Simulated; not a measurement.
**C₄H₁₀ClIn: single points with varied inputs**

Aim: run C₄H₁₀ClIn under a spread of inputs, and see what each costs and gives.

Computed with an electronic-structure code, Gaussian basis. Level: the settings change from run to run.

**1. The geometry**

The geometry comes from an earlier relaxation with PBE0-D4 in a triple-zeta def2 set; it is a stationary point, not always the lowest conformer. In takes a core potential in def2 sets; no spin-orbit term is included.

16 atoms, charge 0, spin multiplicity 1.

Atoms are counted from 1 here; the program's logs count them from 0.

Bond lengths: C1–C2 1.522 Å, C1–H7 1.097 Å, C1–H8 1.092 Å, C1–H9 1.094 Å, C2–C3 1.527 Å, C2–H10 1.094 Å, C2–H11 1.096 Å, C3–C4 1.510 Å, C3–H12 1.096 Å, C3–H13 1.097 Å, C4–Cl5 1.822 Å, C4–In6 2.176 Å, C4–H14 1.091 Å, In6–H15 1.722 Å, In6–H16 1.721 Å. Angles: C2–C1–H7 112.1°, C2–C1–H8 111.3°, C2–C1–H9 111.4°, H7–C1–H8 105.8°, H7–C1–H9 108.6°, H8–C1–H9 107.4°, C1–C2–C3 114.9°, C1–C2–H10 108.8°, C1–C2–H11 109.5°, C3–C2–H10 107.8°, C3–C2–H11 109.4°, H10–C2–H11 106.0°, C2–C3–C4 112.4°, C2–C3–H12 109.6°, C2–C3–H13 108.8°, C4–C3–H12 109.8°, C4–C3–H13 109.7°, H12–C3–H13 106.4° and more.

**2. HSE06/def2-SVP**

Set apart from the defaults: finite nuclei, D4 dispersion, the search for lower states set to off.

Contents of in.yaml:

```yaml
crystal:
  periodic: [false, false, false]
  atoms:
    - {symbol: C, position_ang: [-1.112943, -1.209393, -0.496209]}
    - {symbol: C, position_ang: [0.174269, -1.451668, 0.278157]}
    - {symbol: C, position_ang: [1.205403, -0.330354, 0.179039]}
    - {symbol: C, position_ang: [0.691152, 0.976243, 0.734587]}
    - {symbol: Cl, position_ang: [2.022137, 2.220141, 0.744931]}
    - {symbol: In, position_ang: [-0.749624, 2.104315, -0.442463]}
    - {symbol: H, position_ang: [-1.737994, -0.439631, -0.027342]}
    - {symbol: H, position_ang: [-1.728706, -2.110760, -0.532651]}
    - {symbol: H, position_ang: [-0.907584, -0.910787, -1.528711]}
    - {symbol: H, position_ang: [0.641308, -2.369407, -0.091356]}
    - {symbol: H, position_ang: [-0.062653, -1.636828, 1.331768]}
    - {symbol: H, position_ang: [1.503380, -0.197424, -0.867050]}
    - {symbol: H, position_ang: [2.109197, -0.632373, 0.722311]}
    - {symbol: H, position_ang: [0.406612, 0.870428, 1.782086]}
    - {symbol: H, position_ang: [-0.464010, 2.123990, -2.140261]}
    - {symbol: H, position_ang: [-1.989956, 2.993529, 0.353184]}
basis:
  gaussian: {orbitals: def2-SVP, nuclear_model: gaussian}
hamiltonian: {xc: {name: HSE06}, dispersion: d4}
scf: {lower_state_search: off}
```

Launch:

```bash
$ dft run in.yaml --threads 2 --pin off --events-out ev --progress --plain --max-ram 20480MiB --backend cpu
```

Output:

```text
Functional definition: HSE06
  name "HSE06"
  cite "Heyd, Scuseria & Ernzerhof, J. Chem. Phys. 118, 8207 (2003) doi:10.1063/1.1564060"
  cite "Krukau, Vydrov, Izmaylov & Scuseria, J. Chem. Phys. 125, 224106 (2006) doi:10.1063/1.2404663"
  cite "Heyd & Scuseria, J. Chem. Phys. 120, 7274 (2004) doi:10.1063/1.1668634"
  cite "Ernzerhof & Perdew, J. Chem. Phys. 109, 3313 (1998) doi:10.1063/1.476928"
  cite "Perdew, Burke & Ernzerhof, Phys. Rev. Lett. 77, 3865 (1996) doi:10.1103/PhysRevLett.77.3865"
  parent pbe
  parameter a = 0.25
  parameter omega = 0.11/bohr
  # The whole range is PBE's own exchange, as in plane waves. The composition of these papers is wPBEh.
  exchange = pbe_x - a*pbe_x_sr(omega) + a*exact_x_sr(omega)
  correlation = pbe_c
these checks for a lower state are left out or cut short: stability, starts, cluster_reference, orbital_swaps, neighbouring_geometries, increment
1792 factors; their error is unknown
127 factors; integrals over basis functions are off by at most 2.9e-7 eV
mean field evaluation 1: about -21980.3490 eV, gradient 6.0e1 eV
mean field evaluation 2: about -21969.4262 eV, gradient 8.7e1 eV
mean field evaluation 4: about -21989.6983 eV, gradient 5.3e0 eV
mean field evaluation 8: about -21989.7674 eV, gradient 4.3e-2 eV
mean field evaluation 16: about -21989.9021 eV, gradient 9.1e-5 eV
mean field -21989.90207528 eV, -808.1139959755 hartree, gradient 5.8e-6 eV, S^2 0.000000; 0 other end points of the search recorded, 0 dependent functions left out
reference -21989.90212786 eV, -808.1139979078 hartree; 36, 36 occupied and 114, 114 virtual orbitals, 1792 factors
Total energy: -21990.23800349 eV, -808.1263411095 hartree
Checks for a lower state left out: stability, starts, cluster_reference, orbital_swaps, neighbouring_geometries, increment
```

Wall time 2.3 s (2 threads of AMD EPYC 7R13, shared host).

**3. B3LYP/def2-TZVP**

This run has high accuracy.

in.yaml, as its differences from that of step 2:

```diff
@@ -20,4 +20,5 @@
 basis:
-  gaussian: {orbitals: def2-SVP, nuclear_model: gaussian}
-hamiltonian: {xc: {name: HSE06}, dispersion: d4}
-scf: {lower_state_search: off}
+  gaussian: {orbitals: def2-TZVP}
+hamiltonian: {xc: {name: B3LYP}}
+accuracy: high
+output: {forces: true}
```

Launch:

```bash
$ dft run in.yaml --threads 2 --pin off --events-out ev --progress --plain --max-ram 20480MiB --backend cuda --devices 0, --max-vram 18GiB
```

Output (excerpt; [...] marks lines left out):

```text
Functional definition: B3LYP
  name "B3LYP"
  cite "Stephens, Devlin, Chabalowski & Frisch, J. Phys. Chem. 98, 11623 (1994) doi:10.1021/j100096a001"
  cite "Becke, Phys. Rev. A 38, 3098 (1988) doi:10.1103/PhysRevA.38.3098"
  cite "Lee, Yang & Parr, Phys. Rev. B 37, 785 (1988) doi:10.1103/PhysRevB.37.785"
  cite "Vosko, Wilk & Nusair, Can. J. Phys. 58, 1200 (1980) doi:10.1139/p80-159"
[...]
5268 factors; integrals over basis functions are off by at most 4.5e-8 eV
[...]
mean field -22011.48788028 eV, -808.9072596779 hartree, gradient 4.0e-8 eV, S^2 0.000000; 0 other end points of the search recorded, 0 dependent functions left out
[...]
reference -22011.48793429 eV, -808.9072616628 hartree; 36, 36 occupied and 235, 235 virtual orbitals, 5268 factors
Total energy: -22011.48793429 eV, -808.9072616628 hartree
[...]
Atom 6 at    -1.737994    -0.439631    -0.027342 Å, force     0.012942    -0.042599    -0.032920 eV/Å
Atom 7 at    -1.728706    -2.110760    -0.532651 Å, force     0.007323     0.012822    -0.004251 eV/Å
Atom 8 at    -0.907584    -0.910787    -1.528711 Å, force    -0.024488    -0.024770     0.029321 eV/Å
Atom 9 at     0.641308    -2.369407    -0.091356 Å, force    -0.015439     0.009126     0.011703 eV/Å
Atom 10 at    -0.062653    -1.636828     1.331768 Å, force     0.004853    -0.010193    -0.023608 eV/Å
Atom 11 at     1.503380    -0.197424    -0.867050 Å, force     0.007944    -0.017498     0.035887 eV/Å
Atom 12 at     2.109197    -0.632373     0.722311 Å, force    -0.014998    -0.002324    -0.020967 eV/Å
Atom 13 at     0.406612     0.870428     1.782086 Å, force     0.009510    -0.000421    -0.058054 eV/Å
Atom 14 at    -0.464010     2.123990    -2.140261 Å, force     0.007629     0.016206    -0.081507 eV/Å
Atom 15 at    -1.989956     2.993529     0.353184 Å, force    -0.062242     0.053891     0.035499 eV/Å
Dipole moment:    -0.244576    -0.457053     0.025891 e Å
```

It took 8.5 s on 1 × H100 (card shared with other runs) with 2 threads of AMD EPYC 7R13, shared host; peak host memory 1.3 GiB.

Largest force 0.500 eV/Å, dipole 2.49 D.

**4. B3LYP5/x2c-TZVPPall**

This run has the search for lower states set to off.

in.yaml, as its differences from that of step 3:

```diff
@@ -20,5 +20,4 @@
 basis:
-  gaussian: {orbitals: def2-TZVP}
-hamiltonian: {xc: {name: B3LYP}}
-accuracy: high
-output: {forces: true}
+  gaussian: {orbitals: x2c-TZVPPall}
+hamiltonian: {xc: {name: B3LYP5}}
+scf: {lower_state_search: off}
```

Same command.

Output (excerpt; [...] marks lines left out):

```text
Functional definition: B3LYP5
  name "B3LYP5"
  cite "Stephens, Devlin, Chabalowski & Frisch, J. Phys. Chem. 98, 11623 (1994) doi:10.1021/j100096a001"
  cite "Becke, Phys. Rev. A 38, 3098 (1988) doi:10.1103/PhysRevA.38.3098"
  cite "Lee, Yang & Parr, Phys. Rev. B 37, 785 (1988) doi:10.1103/PhysRevB.37.785"
  cite "Vosko, Wilk & Nusair, Can. J. Phys. 58, 1200 (1980) doi:10.1139/p80-159"
[...]
2262 factors; their error is unknown
[...]
mean field -176899.21848285 eV, -6500.9263726477 hartree, gradient 2.4e-6 eV, S^2 0.000000; 0 other end points of the search recorded, 0 dependent functions left out
reference -176899.21883145 eV, -6500.9263854585 hartree; 50, 50 occupied and 316, 316 virtual orbitals, 2262 factors
Total energy: -176899.21883145 eV, -6500.9263854585 hartree
Relativity: scalar
Checks for a lower state left out: stability, starts, cluster_reference, orbital_swaps, neighbouring_geometries, increment
```

Wall time 2.2 s (1 × H100 (card shared with other runs) with 2 threads of AMD EPYC 7R13, shared host).

**5. LC-wPBE/ANO-RCC-VTZP**

Options: charge +1, multiplicity 2, the search for lower states set to light.

in.yaml, as its differences from that of step 4:

```diff
@@ -20,4 +20,7 @@
 basis:
-  gaussian: {orbitals: x2c-TZVPPall}
-hamiltonian: {xc: {name: B3LYP5}}
-scf: {lower_state_search: off}
+  gaussian: {orbitals: ANO-RCC-VTZP}
+total_charge: 1
+magnetization: {spin_polarized: true, initial_magnetization: 1}
+hamiltonian: {xc: {name: LC-wPBE}}
+scf: {lower_state_search: light}
+output: {forces: true}
```

The command is unchanged.

Output (excerpt; [...] marks lines left out):

```text
Functional definition: LC-wPBE
  name "LC-wPBE"
  cite "Vydrov & Scuseria, J. Chem. Phys. 125, 234109 (2006) doi:10.1063/1.2409292"
  cite "Heyd & Scuseria, J. Chem. Phys. 120, 7274 (2004) doi:10.1063/1.1668634"
  cite "Ernzerhof & Perdew, J. Chem. Phys. 109, 3313 (1998) doi:10.1063/1.476928"
  cite "Perdew, Burke & Ernzerhof, Phys. Rev. Lett. 77, 3865 (1996) doi:10.1103/PhysRevLett.77.3865"
  parent pbe
[...]
2381 factors; their error is unknown
832 factors; integrals over basis functions are off by at most 1.7e-5 eV
[...]
mean field -176877.22918674 eV, -6500.1182809207 hartree, gradient 1.9e-5 eV, S^2 0.758228; 0 other end points of the search recorded, 0 dependent functions left out
[...]
reference -176877.22918675 eV, -6500.1182809212 hartree; 50, 49 occupied and 312, 313 virtual orbitals, 2381 factors
Total energy: -176877.22918675 eV, -6500.1182809212 hartree
Relativity: scalar
[...]
Atom 6 at    -1.737994    -0.439631    -0.027342 Å, force    -0.095429     0.063251     0.113468 eV/Å
Atom 7 at    -1.728706    -2.110760    -0.532651 Å, force     0.042663     0.177145     0.034314 eV/Å
Atom 8 at    -0.907584    -0.910787    -1.528711 Å, force    -0.026044    -0.095494     0.028316 eV/Å
Atom 9 at     0.641308    -2.369407    -0.091356 Å, force    -0.005700     0.155832     0.054404 eV/Å
Atom 10 at    -0.062653    -1.636828     1.331768 Å, force     0.050298    -0.017360    -0.111403 eV/Å
Atom 11 at     1.503380    -0.197424    -0.867050 Å, force     0.100402    -0.019614     0.089223 eV/Å
Atom 12 at     2.109197    -0.632373     0.722311 Å, force    -0.074967     0.411877     0.158575 eV/Å
Atom 13 at     0.406612     0.870428     1.782086 Å, force    -0.914702     0.447281    -0.091398 eV/Å
Atom 14 at    -0.464010     2.123990    -2.140261 Å, force     0.277283    -0.325460     0.514018 eV/Å
Atom 15 at    -1.989956     2.993529     0.353184 Å, force     0.486046    -0.482572     0.268083 eV/Å
Dipole moment:     0.113475    -0.406720     0.234348 e Å
```

Wall time 12 s (1 × H100 (card shared with other runs) with 2 threads of AMD EPYC 7R13, shared host); peak host memory 1.6 GiB.

Largest force 5.181 eV/Å, ⟨S²⟩ 0.758.

**6. BHLYP/ANO-RCC-VTZP**

Set apart from the defaults: finite nuclei, D3(BJ) dispersion.

in.yaml, as its differences from that of step 5:

```diff
@@ -20,7 +20,4 @@
 basis:
-  gaussian: {orbitals: ANO-RCC-VTZP}
-total_charge: 1
-magnetization: {spin_polarized: true, initial_magnetization: 1}
-hamiltonian: {xc: {name: LC-wPBE}}
-scf: {lower_state_search: light}
+  gaussian: {orbitals: ANO-RCC-VTZP, nuclear_model: gaussian}
+hamiltonian: {xc: {name: BHLYP}, dispersion: d3bj}
 output: {forces: true}
```

Launched as before.

Output (excerpt; [...] marks lines left out):

```text
Functional definition: BHLYP
  name "BHLYP"
  cite "Becke, J. Chem. Phys. 98, 1372 (1993) doi:10.1063/1.464304"
  cite "Becke, Phys. Rev. A 38, 3098 (1988) doi:10.1103/PhysRevA.38.3098"
  cite "Lee, Yang & Parr, Phys. Rev. B 37, 785 (1988) doi:10.1103/PhysRevB.37.785"
[...]
2862 factors; their error is unknown
[...]
mean field -176896.43533942 eV, -6500.8240940132 hartree, gradient 4.8e-5 eV, S^2 0.000000; 0 other end points of the search recorded, 0 dependent functions left out
[...]
reference -176896.43560511 eV, -6500.8241037772 hartree; 50, 50 occupied and 312, 312 virtual orbitals, 2862 factors
Total energy: -176897.05015301 eV, -6500.8466879961 hartree
Relativity: scalar
Atom 0 at    -1.112943    -1.209393    -0.496209 Å, force    -0.252659     0.020901    -0.145057 eV/Å
Atom 1 at     0.174269    -1.451668     0.278157 Å, force     0.080761    -0.253171     0.161486 eV/Å
[...]
Atom 6 at    -1.737994    -0.439631    -0.027342 Å, force     0.194496    -0.232676    -0.142003 eV/Å
Atom 7 at    -1.728706    -2.110760    -0.532651 Å, force     0.196042     0.270351     0.016465 eV/Å
Atom 8 at    -0.907584    -0.910787    -1.528711 Å, force    -0.058597    -0.087606     0.316899 eV/Å
Atom 9 at     0.641308    -2.369407    -0.091356 Å, force    -0.150579     0.284486     0.103778 eV/Å
Atom 10 at    -0.062653    -1.636828     1.331768 Å, force     0.065448     0.065973    -0.322572 eV/Å
Atom 11 at     1.503380    -0.197424    -0.867050 Å, force    -0.100567    -0.038647     0.330882 eV/Å
Atom 12 at     2.109197    -0.632373     0.722311 Å, force    -0.291425     0.087184    -0.174157 eV/Å
Atom 13 at     0.406612     0.870428     1.782086 Å, force     0.126244     0.022106    -0.370959 eV/Å
Atom 14 at    -0.464010     2.123990    -2.140261 Å, force    -0.017377    -0.005222     0.067155 eV/Å
Atom 15 at    -1.989956     2.993529     0.353184 Å, force     0.045339    -0.040438    -0.027558 eV/Å
Dipole moment:    -0.301716    -0.468811     0.004862 e Å
```

Run time: 11 s. Hardware: 1 × H100 (card shared with other runs) with 2 threads of AMD EPYC 7R13, shared host; peak host memory 1.5 GiB.

Largest force 0.412 eV/Å, dipole 2.68 D.

(Continued in part 2 of 2.)
